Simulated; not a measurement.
# An interface of Al on Si, part 3 of 3

This session takes Si and sets out to strain Al to the base's plane, then build the interface, and read its line-up and energy.

DFT PBE, scalar-relativistic, plane waves, PAW. Earlier steps stand in the parts before.

## (6) The substrate alone at its places in the stack

input.yaml

```yaml
crystal:
  lattice:
    - [3.8677060746, 0.0, 0.0]
    - [0.0, 5.469762386, 0.0]
    - [0.0, 0.0, 29.1722004461]
  atoms:
    - { symbol: Si, position: [0.4994586224, 0.0134319239, 0.2808802843] }
    - { symbol: Si, position: [-0.000543025, 0.8122776863, 0.2555542309] }
    - { symbol: Si, position: [-0.000569875, 0.5987378861, 0.3266476098] }
    - { symbol: Si, position: [0.4994313472, 0.3532143736, 0.3278707017] }
    - { symbol: Si, position: [0.4994417916, 0.0862708467, 0.3920107794] }
    - { symbol: Si, position: [-0.0005616614, 0.839728465, 0.3945940151] }
    - { symbol: Si, position: [-0.0005993439, 0.6065093992, 0.4631913598] }
    - { symbol: Si, position: [0.4993991221, 0.3432479625, 0.4576004721] }
basis:
  ecutwfc: 420
kpoints:
  mp_grid: { grid: [9, 7, 1] }
hamiltonian:
  xc: pbe
scf:
  occupations: { method: gaussian, width: 0.1 }
output:
  forces: true
  stress: true
  eigenvalues: true
  write_density: true
  write_potential: true
  elf: true
  volumetric_format: npy
efield:
  axis: 3
  dipole_correction: true
  ramp_width: 0.04
```

The run is started by

```sh
$ dft run input.yaml --threads 4 --pin off --max-ram 10240MiB --backend cpu --events-out ev --progress --plain --runs-dir out
```

The program printed:

```text
Warning: RAYON_NUM_THREADS=4 ignored (pool sized by the plan → 4); use --threads N
Engine: dft, x86_64-unknown-linux-gnu
Pseudopotentials: kind: paw
Pseudopotential: Si, paw, valence charge 4, recommended cutoff 420 eV (normal), Si.paw
Functional definition: PBE
  parameter kappa = 0.804
  parameter beta = 0.06672455060314922
  exchange = pbe_x(kappa = kappa, mu = beta*pi^2/3)
  correlation = pbe_c(beta = beta)
Crystal: 8 atoms, lattice volume = 617.151 Å³
Basis set: ecut = 420 eV, 12091 PW (Γ), exchange–correlation on 54×80×400 points (8 copies of the dense FFT grid, shifted against one another)
Bands: 24, of which v1, the nominal top of the filled ones, is band 16 counted from 1 (15 counted from 0)
Symmetry: 1 space group operations
Space group: P1 (ITA 1), of the structure as read, at distance tolerance 8.5e-5 Å
k-points: 32 of 63 (time reversal used)
Non-local potential: Si, projectors of the file, l = 0: 2, l = 1: 2, l = 2: 2
PAW form: soft (Blöchl's): semilocal exchange-correlation on the pseudo side does not see the compensation charge
PAW one-centre angular grid: Si, 110 points (default); XC on 64 Gauss nodes
Initial density: superposition of atomic densities (neutral atoms: chi_scale 0, normalization atom), corrected by the library's trained network
Initial wavefunctions: pseudopotential atomic-orbital guess
Functional: x = pbe(κ = 0.804, μ = 0.2195149727645171), c = pbe(β = 0.06672455060314922)
SCF iter   1: F=—  HF=-5082.102947 eV  |F-HF|=—  |Δ(HF+E_count)|=         —  Δρ=2.21e-3  dr2=2.15e-1  ethr=1.77e-3  p=-0.023 e·Å  D=-6.74e-3 V/Å  ΔV_dip=0.20 eV  dr2_dipole=5.44e-2  V_vac-E_F(+/−)=4.97/4.77 eV  ⟨swp⟩=11.2  Hψ=6069  notcnv=0
efield: sawtooth ramp at fractional position 0.8394 (placed from the atoms, in the widest stretch of the axis that holds none; the zero of the levels goes with the place), width 0.0400; the density the first Hamiltonian is built on has a dipole p = -0.023 e·Å; the dipole correction subtracts the counter field D = -6.74e-3 V/Å, which shifts the + side's vacuum level by +0.20 eV against the − side's; the planar-averaged density in the ramp window peaks in size at 4.1e-7 e/Å³
preconditioner: auto → LDOS  [metal: Δε(μ)=0.022 eV  Ē_g=7.100 eV  σ=0.100 eV  W_gap=0.13  n_scr=42 (ndim 8)  ℏωp=8.5 eV  f_vac=0.649  D(μ)=8.32/eV (n_scr^D=32)  β→1.0]
SCF iter   2: F=—  HF=-5082.091188 eV  |F-HF|=—  |Δ(HF+E_count)|=   1.18e-2  Δρ=9.55e-4  dr2=3.66e-2  ethr=6.72e-4  p=-0.017 e·Å  D=-4.84e-3 V/Å  ΔV_dip=0.14 eV  dr2_dipole=1.01e-2  V_vac-E_F(+/−)=4.97/4.83 eV  ⟨swp⟩=1.2  Hψ=1030  notcnv=0  defer=12
SCF iter   3: F=—  HF=-5082.090339 eV  |F-HF|=—  |Δ(HF+E_count)|=   8.48e-4  Δρ=5.05e-4  dr2=1.26e-2  ethr=1.14e-4  p=-0.010 e·Å  D=-2.92e-3 V/Å  ΔV_dip=0.09 eV  dr2_dipole=3.20e-3  V_vac-E_F(+/−)=4.97/4.89 eV  ⟨swp⟩=2.1  Hψ=1130  notcnv=0  defer=12
SCF iter   4: F=—  HF=-5082.089444 eV  |F-HF|=—  |Δ(HF+E_count)|=   8.95e-4  Δρ=1.40e-4  dr2=6.75e-4  ethr=3.95e-5  p=-0.007 e·Å  D=-1.93e-3 V/Å  ΔV_dip=0.06 eV  dr2_dipole=1.48e-4  V_vac-E_F(+/−)=4.96/4.91 eV  ⟨swp⟩=1.6  Hψ=901  notcnv=0  defer=12
SCF iter   5: F=—  HF=-5082.089431 eV  |F-HF|=—  |Δ(HF+E_count)|=   1.31e-5  Δρ=6.60e-5  dr2=1.69e-4  ethr=2.11e-6  p=-0.005 e·Å  D=-1.60e-3 V/Å  ΔV_dip=0.05 eV  dr2_dipole=3.16e-5  V_vac-E_F(+/−)=4.96/4.91 eV  ⟨swp⟩=2.4  Hψ=1223  notcnv=0  defer=12
SCF iter   6: F=—  HF=-5082.089432 eV  |F-HF|=—  |Δ(HF+E_count)|=   1.05e-6  Δρ=2.92e-5  dr2=3.33e-5  ethr=5.30e-7  p=-0.005 e·Å  D=-1.48e-3 V/Å  ΔV_dip=0.04 eV  dr2_dipole=3.11e-6  V_vac-E_F(+/−)=4.96/4.91 eV  ⟨swp⟩=1.2  Hψ=751  notcnv=0  defer=12
SCF iter   7: F=—  HF=-5082.089308 eV  |F-HF|=—  |Δ(HF+E_count)|=   1.24e-4  Δρ=1.16e-5  dr2=4.31e-6  ethr=1.04e-7  p=-0.005 e·Å  D=-1.43e-3 V/Å  ΔV_dip=0.04 eV  dr2_dipole=1.21e-7  V_vac-E_F(+/−)=4.96/4.92 eV  ⟨swp⟩=1.9  Hψ=1052  notcnv=0  defer=13
SCF iter   8: F=—  HF=-5082.089309 eV  |F-HF|=—  |Δ(HF+E_count)|=   6.56e-7  Δρ=4.63e-6  dr2=5.56e-7  ethr=1.35e-8  p=-0.005 e·Å  D=-1.43e-3 V/Å  ΔV_dip=0.04 eV  dr2_dipole=6.06e-9  V_vac-E_F(+/−)=4.96/4.92 eV  ⟨swp⟩=2.5  Hψ=1075  notcnv=0  defer=13
SCF iter   9: F=-5082.089309 eV  HF=-5082.089309 eV  |F-HF|=3.30e-8  |Δ(HF+E_count)|=   2.60e-7  Δρ=1.71e-6  dr2=5.85e-8  ethr=3.13e-10  p=-0.005 e·Å  D=-1.43e-3 V/Å  ΔV_dip=0.04 eV  dr2_dipole=1.30e-9  V_vac-E_F(+/−)=4.96/4.92 eV  ⟨swp⟩=21.7  Hψ=7331  notcnv=0
SCF 1 converged in 9 iterations: F = -5082.089309 eV  dr2 = 5.85e-8
WARN: The output density's exchange-correlation potential varies sharply where the density is thin. Do not read a vacuum level from v_tot or v_xc, or from such a field of the output density. On a cell that repeats whose density bears no net charge and no dipole along the vacuum's axis use v_es (v_loc + v_h of the components); under efield.dipole_correction with no amplitude use v_es + v_field, which holds any external_charges[].barrier, or the levels of the report's work_function block, which leave it out; under a non-zero efield.amplitude the vacuum is tilted and has no level; on a cell that repeats and bears such a dipole with no correction it is tilted too, and efield.dipole_correction with no amplitude gives each side of its ramp a level where efield: is served; in a cell that repeats whose density bears a net charge (total_charge, or a fill off its count) it is curved and has none; of a slab under crystal.periodic whose density bears no net charge use v_es, which has a level on each side, short of where the two are joined; of another it falls or rises all the way out and has none; of a slab beside external_charges read slab_vacuum_level instead, which it has where they leave it neutral. The grid or the basis barely resolves most such structure, and the values can differ between equally converged runs; as a rule a tighter scf.convergence.dr2_threshold does not remove it. Where the density itself ripples (under the LDA too) a higher basis.ecutwfc lessens it. The files hold the spikes' plane waves up to the density's cutoff. Files: v_tot_of_output_density and the like, and their columns of v_z.tsv (output.write_potential); v_xc_of_output_density and the like, and their columns of v_comp_z.tsv (output.write_potential_components). Measured: with its Gaussian average of σ = 0.25 Å subtracted twice, the exchange-correlation potential is over 0.1 eV at 41 of the grid points where the equally averaged density (valence and model cores) is under 1e-3 e/Å³, and 0.224 eV at the most among them, at an averaged density of 9.7e-4 e/Å³. The input density's (outcome.potential() and, of a run that writes arrays, v_tot and v_xc) is over 0.1 eV, so measured, at 52 points of its own thin density, 0.225 eV at the most. See output.write_potential in the manual, Limitations
SCF converged after 9 iterations
Free energy (F): -5082.089309 eV
Harris-Foulkes:  -5082.089309 eV  (|F-HF|=3.30e-8)
Internal energy: -5082.050409 eV  (E = F + TS)
E sigma→0 (E₀):  -5082.069859 eV
Entropy (-TS):   -0.038900 eV (-4.863 meV/atom)
Fermi energy:    -2.046163 eV
Dipole field:    D = -0.001404 V/Å  (p = -0.004789 e·Å, saw-weighted, corrected)
Work function:   Φ+ = 4.9567 eV   Φ− = 4.9158 eV
Levels:          The Fermi level and band energies are counted from a zero that moves with the ramp; work functions are not
--- Per-component energies (eV) ---
  E_band       = -214.444889
  E_kinetic    = 312.009060
  E_local      = -11960.784632  (includes V_loc(G=0)·N_el)
  E_nonlocal   = 207.529467
  E_hartree    = 5805.425515
  E_xc         = -435.942707
  E_vxc        = -366.114236  (∫ρ·V_xc dr)
  E_paw        = -4100.264861  (= ΣΔE_a)
  E_vpaw       = -17.924846  (= ΣTr[D̂ρ^β])
  E_aug_tail   = 0.000053  (compensation charges beyond the density's cutoff)
  E_efield     = 0.000003  (sawtooth field / dipole correction)
  E_vefield    = 0.003835  (∫n·V_field dr)
  E_ewald      = 5089.977692
  E_smearing   = -0.038900  (= −TS)
  E_closure    = 0.000000  (closes the sum)
  Σ components = -5082.089309   (vs F -5082.089309, Δ=0.00e0)
--- Forces (eV/Å), atoms counted from 1 ---
  atom   1  Si    -0.00005595    -0.03836985    -0.04914374
  atom   2  Si     0.00000939     0.00039068     0.02374616
  atom   3  Si     0.00001778    -0.04000650    -0.23043798
  atom   4  Si     0.00001281     0.05545186     0.12780621
  atom   5  Si    -0.00019002    -0.03651371     0.24817603
  atom   6  Si     0.00010660    -0.15681274     0.18268951
  atom   7  Si     0.00000582    -0.94552669    -0.13984803
  atom   8  Si     0.00009403     1.16133656    -0.16300926
  max |Σ_I F_I| component: 5.04e-5 eV/Å
--- Stress (GPa, compression-positive) ---
       -0.501880       0.000004       0.000075
        0.000004      -0.315817       0.088838
        0.000075       0.088838      -0.084005
  P = ⅓ Tr σ = -0.3006 GPa (-3.006 kbar)
--- Band table (eV; the first three rows and the last of 32) ---
  k-point 0: bands = ["-13.6330", "-12.2899", "-10.6918", "-9.9150", "-9.4179", "-7.8611", "-6.0136", "-5.3429", "-5.1962", "-4.7037", "-4.0931", "-3.6776", "-3.0700", "-2.5809", "-2.1286", "-2.0184", "-1.6081", "-1.1288", "-0.0836", "0.1095", "0.6310", "0.9126", "0.9720", "1.0414"]
  k-point 1: bands = ["-13.5475", "-12.2255", "-10.8211", "-10.5801", "-8.6618", "-7.9985", "-6.1323", "-5.3668", "-4.8408", "-4.6302", "-4.1412", "-3.6350", "-2.9363", "-2.6563", "-2.3230", "-2.1839", "-1.5170", "-1.0657", "-0.1750", "0.0210", "0.5501", "0.8458", "1.1335", "1.1702"]
  k-point 2: bands = ["-13.2936", "-12.0529", "-11.5115", "-10.9234", "-8.1880", "-7.7806", "-6.5333", "-4.9374", "-4.6427", "-4.4150", "-4.0492", "-3.5300", "-2.9771", "-2.8246", "-2.6029", "-2.1011", "-1.6780", "-1.1262", "-0.2757", "0.0936", "0.4667", "0.5930", "1.4259", "1.6502"]
  k-point 31: bands = ["-11.9510", "-11.1469", "-10.5707", "-9.7775", "-8.9344", "-8.3452", "-8.0635", "-7.4179", "-5.7975", "-5.2689", "-4.8292", "-4.6695", "-4.1969", "-3.9295", "-2.9174", "-2.3710", "-2.1573", "-1.5646", "-0.5275", "-0.0740", "0.5001", "0.8674", "1.3473", "1.8554"]
```

Wall time 9.9 s (4 threads of Intel Xeon 6975P-C (Granite Rapids), shared host); peak memory 1.1 GiB.

Read from this run: work function 4.96 eV (top face), 4.92 eV (bottom face).

## (7) The film alone at its places in the stack

input.yaml

```yaml
crystal:
  lattice:
    - [3.8677060746, 0.0, 0.0]
    - [0.0, 5.469762386, 0.0]
    - [0.0, 0.0, 29.1722004461]
  atoms:
    - { symbol: Al, position: [0.499249655, 0.1730431137, 0.5366430423] }
    - { symbol: Al, position: [0.4992076298, 0.6832961822, 0.5292131915] }
    - { symbol: Al, position: [0.9992274004, 0.4406764415, 0.5852868982] }
    - { symbol: Al, position: [0.9992308988, -0.0661405938, 0.5855647626] }
    - { symbol: Al, position: [0.4992295023, 0.6889904656, 0.6368520308] }
    - { symbol: Al, position: [0.4992281544, 0.1890551008, 0.6361238246] }
    - { symbol: Al, position: [0.9992276455, -0.0614327063, 0.6867333075] }
    - { symbol: Al, position: [0.9992265662, 0.4418741122, 0.6866110459] }
    - { symbol: Al, position: [0.4992273113, 0.1908126184, 0.7354226804] }
    - { symbol: Al, position: [0.4992278136, 0.6914823464, 0.7360168321] }
basis:
  ecutwfc: 420
kpoints:
  mp_grid: { grid: [9, 7, 1] }
hamiltonian:
  xc: pbe
scf:
  occupations: { method: gaussian, width: 0.1 }
output:
  forces: true
  stress: true
  eigenvalues: true
  write_density: true
  write_potential: true
  elf: true
  volumetric_format: npy
efield:
  axis: 3
  dipole_correction: true
  ramp_width: 0.04
```

The run is started by

```sh
$ dft run input.yaml --threads 4 --pin off --max-ram 10240MiB --backend cpu --events-out ev --progress --plain --runs-dir out
```

The program printed:

```text
Warning: RAYON_NUM_THREADS=4 ignored (pool sized by the plan → 4); use --threads N
[... 8 set-up lines as earlier in the session ...]
Crystal: 10 atoms, lattice volume = 617.151 Å³
Basis set: ecut = 420 eV, 12091 PW (Γ), exchange–correlation on 54×80×400 points (8 copies of the dense FFT grid, shifted against one another)
Bands: 25, of which v1, the nominal top of the filled ones, is band 15 counted from 1 (14 counted from 0)
[... 2 set-up lines as earlier in the session ...]
k-points: 32 of 63 (time reversal used)
[... 6 set-up lines as earlier in the session ...]
SCF iter   1: F=—  HF=-5372.131305 eV  |F-HF|=—  |Δ(HF+E_count)|=         —  Δρ=1.30e-3  dr2=5.46e-2  ethr=1.77e-3  p=0.002 e·Å  D=4.63e-4 V/Å  ΔV_dip=-0.01 eV  dr2_dipole=8.21e-7  V_vac-E_F(+/−)=4.05/4.07 eV  ⟨swp⟩=10.9  Hψ=5697  notcnv=0
efield: sawtooth ramp at fractional position 0.1126 (placed from the atoms, in the widest stretch of the axis that holds none; the zero of the levels goes with the place), width 0.0400; the density the first Hamiltonian is built on has a dipole p = 0.002 e·Å; the dipole correction subtracts the counter field D = 4.63e-4 V/Å, which shifts the + side's vacuum level by -0.01 eV against the − side's; the planar-averaged density in the ramp window peaks in size at 4.2e-7 e/Å³
preconditioner: auto → LDOS  [metal: Δε(μ)=0.041 eV  Ē_g=6.189 eV  σ=0.100 eV  W_gap=0.23  n_scr=42 (ndim 8)  ℏωp=8.2 eV  f_vac=0.625  D(μ)=4.63/eV (n_scr^D=12)  β→1.0]
SCF iter   2: F=—  HF=-5372.127712 eV  |F-HF|=—  |Δ(HF+E_count)|=   3.59e-3  Δρ=3.93e-4  dr2=3.00e-3  ethr=1.82e-4  p=0.003 e·Å  D=7.47e-4 V/Å  ΔV_dip=-0.02 eV  dr2_dipole=2.89e-5  V_vac-E_F(+/−)=4.02/4.04 eV  ⟨swp⟩=1.8  Hψ=1306  notcnv=0  defer=16
SCF iter   3: F=—  HF=-5372.127980 eV  |F-HF|=—  |Δ(HF+E_count)|=   2.67e-4  Δρ=8.30e-5  dr2=2.13e-4  ethr=9.99e-6  p=0.002 e·Å  D=6.25e-4 V/Å  ΔV_dip=-0.02 eV  dr2_dipole=3.11e-7  V_vac-E_F(+/−)=4.03/4.04 eV  ⟨swp⟩=2.3  Hψ=1122  notcnv=0  defer=16
SCF iter   4: F=—  HF=-5372.128005 eV  |F-HF|=—  |Δ(HF+E_count)|=   2.50e-5  Δρ=1.69e-5  dr2=3.28e-6  ethr=7.08e-7  p=0.002 e·Å  D=6.28e-4 V/Å  ΔV_dip=-0.02 eV  dr2_dipole=8.66e-8  V_vac-E_F(+/−)=4.02/4.04 eV  ⟨swp⟩=2.2  Hψ=1027  notcnv=0  defer=16
SCF iter   5: F=—  HF=-5372.127824 eV  |F-HF|=—  |Δ(HF+E_count)|=   1.80e-4  Δρ=4.40e-6  dr2=2.41e-7  ethr=1.09e-8  p=0.002 e·Å  D=6.01e-4 V/Å  ΔV_dip=-0.02 eV  dr2_dipole=4.15e-11  V_vac-E_F(+/−)=4.02/4.04 eV  ⟨swp⟩=2.8  Hψ=1454  notcnv=0  defer=16
SCF iter   6: F=-5372.127825 eV  HF=-5372.127825 eV  |F-HF|=5.27e-8  |Δ(HF+E_count)|=   2.68e-7  Δρ=1.42e-6  dr2=2.95e-8  ethr=3.33e-10  p=0.002 e·Å  D=5.99e-4 V/Å  ΔV_dip=-0.02 eV  dr2_dipole=3.55e-10  V_vac-E_F(+/−)=4.02/4.04 eV  ⟨swp⟩=24.8  Hψ=8013  notcnv=0
SCF 1 converged in 6 iterations: F = -5372.127825 eV  dr2 = 2.95e-8
WARN: The input density's exchange-correlation potential varies sharply where the density is thin. Do not read a vacuum level from v_tot or v_xc, or from such a field of the output density. On a cell that repeats whose density bears no net charge and no dipole along the vacuum's axis use v_es (v_loc + v_h of the components); under efield.dipole_correction with no amplitude use v_es + v_field, which holds any external_charges[].barrier, or the levels of the report's work_function block, which leave it out; under a non-zero efield.amplitude the vacuum is tilted and has no level; on a cell that repeats and bears such a dipole with no correction it is tilted too, and efield.dipole_correction with no amplitude gives each side of its ramp a level where efield: is served; in a cell that repeats whose density bears a net charge (total_charge, or a fill off its count) it is curved and has none; of a slab under crystal.periodic whose density bears no net charge use v_es, which has a level on each side, short of where the two are joined; of another it falls or rises all the way out and has none; of a slab beside external_charges read slab_vacuum_level instead, which it has where they leave it neutral. The grid or the basis barely resolves most such structure, and the values can differ between equally converged runs; as a rule a tighter scf.convergence.dr2_threshold does not remove it. Where the density itself ripples (under the LDA too) a higher basis.ecutwfc lessens it. The files hold the spikes' plane waves up to the density's cutoff. Files: v_tot and the like, and their columns of v_z.tsv (output.write_potential); v_xc and the like, and their columns of v_comp_z.tsv (output.write_potential_components); where files of the output density stand in their place, no point of their own thin density is over the threshold below, and this is of outcome.potential() and, of a run that writes arrays (npy), the arrays of these names. Measured: with its Gaussian average of σ = 0.25 Å subtracted twice, the exchange-correlation potential is over 0.1 eV at 11 of the grid points where the equally averaged density (valence and model cores) is under 1e-3 e/Å³, and 0.110 eV at the most among them, at an averaged density of 6.1e-9 e/Å³. See output.write_potential in the manual, Limitations
SCF converged after 6 iterations
Free energy (F): -5372.127825 eV
Harris-Foulkes:  -5372.127825 eV  (|F-HF|=5.27e-8)
Internal energy: -5372.104881 eV  (E = F + TS)
E sigma→0 (E₀):  -5372.116353 eV
Entropy (-TS):   -0.022944 eV (-2.294 meV/atom)
Fermi energy:    -0.804218 eV
Dipole field:    D = 0.000585 V/Å  (p = 0.001995 e·Å, saw-weighted, corrected)
Work function:   Φ+ = 4.0212 eV   Φ− = 4.0383 eV
Levels:          The Fermi level and band energies are counted from a zero that moves with the ramp; work functions are not
--- Per-component energies (eV) ---
  E_band       = -149.315535
  E_kinetic    = 221.746023
  E_local      = -10215.611593  (includes V_loc(G=0)·N_el)
  E_nonlocal   = 106.317374
  E_hartree    = 5029.231137
  E_xc         = -392.652401
  E_vxc        = -283.075971  (∫ρ·V_xc dr)
  E_paw        = -4673.926043  (= ΣΔE_a)
  E_vpaw       = -37.154731  (= ΣTr[D̂ρ^β])
  E_aug_tail   = -0.000020  (compensation charges beyond the density's cutoff)
  E_efield     = 0.000001  (sawtooth field / dipole correction)
  E_vefield    = -0.001449  (∫n·V_field dr)
  E_ewald      = 4552.790640
  E_smearing   = -0.022944  (= −TS)
  E_closure    = 0.000000  (closes the sum)
  Σ components = -5372.127825   (vs F -5372.127825, Δ=0.00e0)
--- Forces (eV/Å), atoms counted from 1 ---
  atom   1  Al    -0.00028360     0.35163657    -0.09498791
  atom   2  Al     0.00017149    -0.20916411     0.37094514
  atom   3  Al     0.00005680    -0.08521457    -0.10990420
  atom   4  Al     0.00004791    -0.02339576    -0.01819040
  atom   5  Al    -0.00003324    -0.02150278    -0.20079683
  atom   6  Al    -0.00000834     0.00580540    -0.07320487
  atom   7  Al     0.00001891     0.07371159    -0.04140680
  atom   8  Al     0.00004388    -0.09015007     0.00570480
  atom   9  Al    -0.00000813     0.03479607     0.08817805
  atom  10  Al    -0.00000802    -0.03652625     0.07367696
  max |Σ_I F_I| component: 1.39e-5 eV/Å
--- Stress (GPa, compression-positive) ---
        0.817923       0.000001       0.000046
        0.000001       0.750070      -0.061592
        0.000046      -0.061592      -0.072296
  P = ⅓ Tr σ = 0.4986 GPa (4.986 kbar)
--- Band table (eV; the first three rows and the last of 32) ---
  k-point 0: bands = ["-11.6929", "-10.0385", "-7.6078", "-6.9054", "-6.8241", "-5.4534", "-5.0601", "-4.8253", "-3.2780", "-2.8765", "-2.3718", "-2.1378", "-1.3266", "-1.2205", "-0.2778", "0.2110", "0.2273", "0.7665", "1.0500", "1.5701", "1.6542", "2.2351", "2.6001", "2.9794", "3.0205"]
  k-point 1: bands = ["-11.5924", "-9.9391", "-8.1250", "-7.5081", "-6.5099", "-5.4424", "-4.7393", "-4.1266", "-3.8538", "-2.7854", "-2.0803", "-1.3201", "-1.2359", "-1.2232", "-1.1298", "0.2930", "0.4171", "0.8336", "1.1458", "1.3438", "1.4186", "1.9669", "2.3756", "2.6550", "2.9822"]
  k-point 2: bands = ["-11.2914", "-9.6440", "-9.1992", "-7.5719", "-7.2110", "-5.1859", "-4.4475", "-3.8333", "-2.7907", "-2.5120", "-1.8616", "-1.7062", "-0.9685", "-0.8797", "-0.5832", "0.0673", "0.4786", "0.5838", "0.9624", "1.0557", "1.3747", "1.4239", "2.1930", "2.5233", "2.9179"]
  k-point 31: bands = ["-9.6714", "-8.5956", "-8.0936", "-6.9108", "-6.2630", "-5.8076", "-5.2480", "-4.7214", "-4.3311", "-3.6619", "-3.5141", "-3.2015", "-2.5390", "-2.4803", "-1.9637", "-1.1238", "-1.0099", "-0.7056", "-0.4276", "0.2322", "0.5255", "1.6463", "1.9074", "2.2396", "2.2958"]
```

Run time: 9.1 s. Hardware: 4 threads of Intel Xeon 6975P-C (Granite Rapids), shared host; peak memory 1.1 GiB.

From the log: work function 4.02 eV (top face), 4.04 eV (bottom face).

## (8) What the interface gives

```
                                    quantity                value
               distance across the interface               1.93 Å
slope of the mean potential in base and film  +0.409, -0.091 eV/Å
 excess energy, interface and two free faces            3.32 J/m²
             work of separation, rigid parts            2.06 J/m²
```

## (9) What came out

This closing draws on all 3 parts.

| quantity | value |
| --- | --- |
| strain of the film in the plane (xx, yy) | -4.3 %, -4.3 % |
| strain energy of the film | 19 meV/atom |
| excess energy, interface and two free faces (shift (0, 0)) | 3.32 J/m² |
| work of separation, rigid parts (shift (0, 0)) | 2.06 J/m² |

What this shows: The running mean of the potential is not flat in the middle of the layers, so no offset or barrier is read from so thin a stack. Against the base's bulk and the strained film's bulk the cell costs 3.32 J/m² for the interface and two free faces. Pulling the frozen parts apart takes 2.06 J/m².
